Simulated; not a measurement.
# V3O5: one candidate structure

Where does V3O5 go from the start given, structure listed in a database for this formula (Cc, No. 9)?

Program: an electronic-structure code. Level of theory: DFT PBE, scalar-relativistic, plane waves, PAW. These are calculated values, not measurements.

1 further run of the same task is left out (it didn't finish).

**1. The starting structure**

It takes space group Cc (No. 9, monoclinic). The conventional cell has a = 10.179 Å, b = 5.196 Å, c = 7.109 Å, α = 90.00°, β = 112.19°, γ = 90.00°. V (site symmetry 1) has 6 O at 1.97 to 2.09 Å as nearest neighbours. V (site symmetry 1) is surrounded by 6 O at 1.78 to 2.13 Å. V (site symmetry 1) has 6 O at 1.94 to 2.16 Å as nearest neighbours. O (site symmetry 1) is surrounded by 4 V at 2.05 to 2.14 Å. Around O (site symmetry 1) lie 3 V at 1.94 to 1.97 Å. Around O (site symmetry 1) lie 3 V at 1.78 to 2.09 Å. Around O (site symmetry 1) lie 4 V at 2.00 to 2.16 Å. Around O (site symmetry 1) lie 4 V at 2.00 to 2.13 Å.

Structure file:

```cif
data_structure
_symmetry_space_group_name_H-M 'Cc'
_symmetry_Int_Tables_number 9
_cell_length_a 10.1787
_cell_length_b 5.1957
_cell_length_c 7.1090
_cell_angle_alpha 90.000
_cell_angle_beta 112.185
_cell_angle_gamma 90.000
_cell_volume 348.13
loop_
_atom_site_label
_atom_site_type_symbol
_atom_site_symmetry_multiplicity
_atom_site_Wyckoff_symbol
_atom_site_fract_x
_atom_site_fract_y
_atom_site_fract_z
_atom_site_occupancy
V1 V 4 a 0.99721 0.00589 0.50132 1
V2 V 4 a 0.86978 0.50302 0.27767 1
V3 V 4 a 0.12865 0.49841 0.21837 1
O1 O 4 a 0.99807 0.80118 0.25459 1
O2 O 4 a 0.81309 0.16171 0.33720 1
O3 O 4 a 0.19831 0.85686 0.66553 1
O4 O 4 a 0.91867 0.34708 0.05553 1
O5 O 4 a 0.07624 0.65080 0.93981 1
```

**2. A first look at the start**

input.yaml reads:

```yaml
crystal:
  lattice:
    - [5.1957340003, 0.0, 0.0]
    - [-2.5978191444, 5.0893346995, 0.0]
    - [-0.0001426939, -2.6843763569, 6.5826600274]
  atoms:
    - { symbol: V, position: [0.996897, 0.505586, 0.498681], spin: 2.0 }
    - { symbol: V, position: [0.6272, 0.760447, 0.722329], spin: 2.0 }
    - { symbol: V, position: [0.372942, 0.242711, 0.78163], spin: 2.0 }
    - { symbol: V, position: [0.008703, 0.505609, 0.998683], spin: 2.0 }
    - { symbol: V, position: [0.633241, 0.760441, 0.22233], spin: 2.0 }
    - { symbol: V, position: [0.369746, 0.24266, 0.281616], spin: 2.0 }
    - { symbol: O, position: [0.20075, 0.503866, 0.745413] }
    - { symbol: O, position: [0.803119, 0.503866, 0.24542] }
    - { symbol: O, position: [0.025205, 0.873836, 0.662803] }
    - { symbol: O, position: [0.348615, 0.873813, 0.162809] }
    - { symbol: O, position: [0.94483, 0.103392, 0.334469] }
    - { symbol: O, position: [0.658581, 0.103401, 0.834481] }
    - { symbol: O, position: [0.734245, 0.662661, 0.944469] }
    - { symbol: O, position: [0.428386, 0.662655, 0.444486] }
    - { symbol: O, position: [0.27296, 0.347533, 0.060193] }
    - { symbol: O, position: [0.574578, 0.347523, 0.560189] }
basis:
  ecutwfc: 420
kpoints:
  mp_grid: { grid: [4, 4, 4] }
hamiltonian:
  xc: pbe
scf:
  occupations: { method: gaussian, width: 0.1 }
  lower_state_search: "off"
output:
  forces: true
  stress: true
  eigenvalues: true
  populations: true
magnetization:
  spin_polarized: true
```

Launch:

```sh
dft run input.yaml --threads 4 --pin off --max-ram 10240MiB --backend cpu --events-out ev --progress --plain --runs-dir out
```

Output (excerpt; [...] marks lines left out):

```text
Warning: RAYON_NUM_THREADS=4 ignored (pool sized by the plan → 4); use --threads N
[...]
Pseudopotentials: kind: paw
Pseudopotential: V, paw, valence charge 13, recommended cutoff 420 eV (normal), V.paw
Pseudopotential: O, paw, valence charge 6, recommended cutoff 420 eV (normal), O.paw
Functional definition: PBE
[...]
Crystal: 16 atoms, lattice volume = 174.064 Å³
Basis set: ecut = 420 eV, 3417 PW (Γ), exchange–correlation on 72×80×96 points (8 copies of the dense FFT grid, shifted against one another)
Bands: 91, of which v1, the nominal top of the filled ones, is band 69 counted from 1 (68 counted from 0)
Symmetry: 1 space group operations
Space group: P1 (ITA 1), of the structure as read, at distance tolerance 5.6e-5 Å
[...]
       -0.000893      -7.762359       0.181909
        0.002041       0.181899      -6.733278
  P = ⅓ Tr σ = -9.3555 GPa (-93.555 kbar)
--- Band table (eV; the first three rows and the last of 72) ---
[...]
--- Löwdin populations: 16 sites ---
  site symbol       q [e]    m [muB]
     0      V     11.7327     1.9667
     1      V     11.6884     1.4547
     2      V     11.7244     1.8770
     3      V     11.7328     1.9669
     4      V     11.6885     1.4550
     5      V     11.7244     1.8771
     6      O      6.7652    -0.0441
     7      O      6.7652    -0.0441
     8      O      6.6894    -0.0993
     9      O      6.6894    -0.0992
    10      O      6.6664    -0.0972
    11      O      6.6664    -0.0972
    12      O      6.7423    -0.0420
    13      O      6.7424    -0.0421
    14      O      6.7472    -0.0515
    15      O      6.7472    -0.0515
  spilling = 0.003534 (of n_electrons = 138.000000)
```

Run time: 76 s. Hardware: 4 threads of Arm Neoverse V1, shared host; peak memory 1.1 GiB.

Per atom:

| atom | moment in the atom's sphere (μB) | Löwdin electrons |
| --- | --- | --- |
| V1 | 1.46 | 11.73 |
| V2 | 1.02 | 11.69 |
| V3 | 1.39 | 11.72 |
| V4 | 1.46 | 11.73 |
| V5 | 1.02 | 11.69 |
| V6 | 1.39 | 11.72 |
| O7 | -0.03 | 6.77 |
| O8 | -0.03 | 6.77 |
| O9 | -0.08 | 6.69 |
| O10 | -0.08 | 6.69 |
| O11 | -0.07 | 6.67 |
| O12 | -0.07 | 6.67 |
| O13 | -0.03 | 6.74 |
| O14 | -0.03 | 6.74 |
| O15 | -0.04 | 6.75 |
| O16 | -0.04 | 6.75 |

The Löwdin counts miss 0.49 of the 138 electrons, which the atomic orbitals do not span, so they are no charges.

Read-out: pressure -9.4 GPa, largest force 0.87 eV/Å, gap on this mesh none (metal). Stress or forces are large, so a loose relaxation on a coarse mesh comes first.

[end of part 1 of 3]
